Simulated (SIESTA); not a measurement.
## TeAs under changes of volume

One of the cells (26.136 Å³/atom); the others are scaled copies at fixed shape and fractional positions:

```
Te As
1.0
     0.00000    2.96767    2.96767
     2.96767    0.00000    2.96767
     2.96767    2.96767    0.00000
Te As
1 1
Direct
  0.50000 0.50000 0.50000
  0.00000 0.00000 0.00000
```

The cell comes from a database or a generator and needn't be the stable form of this composition.

```yaml
Program: SIESTA 5.4.2
Functional: LDA
Potentials_or_basis: PseudoDojo 0.4 standard (LDA files)
Basis: DZP (energy shift 0.003 Ry; two zetas on semicore shells)
Grid_cutoff: 500 Ry
Energy_shift: 0.003 Ry
k_mesh: 8 × 8 × 8
Occupations: fermi-dirac, width 0.05 eV
Spin: no spin polarisation
```

```tsv
volume (Å³/atom)	energy over the lowest point (meV/atom)	pressure (GPa)
24.568	?	?
25.091	0.00	0.4
25.614	1.28	-1.2
26.136	7.26	-2.5
26.659	17.48	-3.7
27.182	31.43	-4.8
27.705	48.76	-5.8
```

What does the run at 24.568 Å³/atom give?

Energy over the lowest point 4.09 meV/atom; pressure 2.1 GPa.

Worked out: A Birch-Murnaghan fit of order 3 (a polynomial in V^(-2/3)) to the other rows has its minimum at 25.22 Å³/atom with B0 = V·E''(V) = 76 GPa and B' = 4.5. It gives 4.01 meV/atom at 24.568 Å³/atom, against the run's 4.09, and -dE/dV = 2.1 GPa, against 2.1.

Energies are extrapolated to zero smearing.

Caveats: the basis of atomic orbitals isn't converged, which shifts pressures, moduli and gaps.

Timing: 7 timed runs behind this (LDA single point; inputs of 2 atoms) took 18 to 21 s of wall time each (median 19 s), on one thread of Intel Xeon 6975P-C (Granite Rapids). Launch command of the longest: `siesta < TeAs.fdf > TeAs.out 2>&1`. The hosts were shared with other jobs.
